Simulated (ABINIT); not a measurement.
ZrB:

```
CELL_PARAMETERS angstrom
0.00000 2.32500 2.32500
2.32500 0.00000 2.32500
2.32500 2.32500 0.00000
ATOMIC_POSITIONS crystal
Zr 0.00000 0.00000 0.00000
B 0.50000 0.50000 0.50000
```

- Program: ABINIT 10.8.3 (patched build)
- Task: relaxation of cell and atoms
- Functional: PBE
- Potentials or basis: unnamed-code PAW PBE default generated set, frozen core
- Cutoff: 419 eV
- k mesh: 8 × 8 × 8
- Occupations: fermi-dirac, width 0.05 eV
- Spin: no spin polarisation

At the start: pressure 35.0 GPa; volume 12.57 Å³/atom.

Task: How do energy, volume and symmetry change on relaxing?

Result: Over 5 steps the energy falls by 209.4 meV/atom and the volume is 14.75 Å³/atom (+17.4 %); space group Fm-3m (No. 225, to 0.05 Å).

Step by step:
| step | energy change (eV) | largest force (eV/Å) | pressure (GPa) | volume (Å³) |
| --- | --- | --- | --- | --- |
| 1 | 0.0000 | 0.0000 | 35.01 | 25.14 |
| 2 | -0.3727 | 0.0000 | 9.80 | 27.93 |
| 3 | -0.4177 | 0.0000 | 1.39 | 29.25 |
| 4 | -0.4188 | 0.0000 | 0.08 | 29.48 |
| 5 | -0.4188 | 0.0000 | 0.00 | 29.50 |

Final structure:
```yaml
crystal:
  lattice:
    - [0.00000, 2.45243, 2.45243]
    - [2.45243, 0.00000, 2.45243]
    - [2.45243, 2.45243, 0.00000]
  atoms:
    - { symbol: Zr, position: [0.00000, 0.00000, 0.00000] }
    - { symbol: B, position: [0.50000, 0.50000, 0.50000] }
```

Caveat: the volume moved by over 15 %; the volume moved by +17 % from the deposited cell, more than functionals usually miss; the atomic spheres overlap.

The PBE cell relaxation behind this (2 atoms in its input) needed 39 s on 4 MPI ranks of Arm Neoverse V2. The command was `mpirun --bind-to none -np 4 abinit run.abi > log 2>&1`. The host was shared with other jobs.
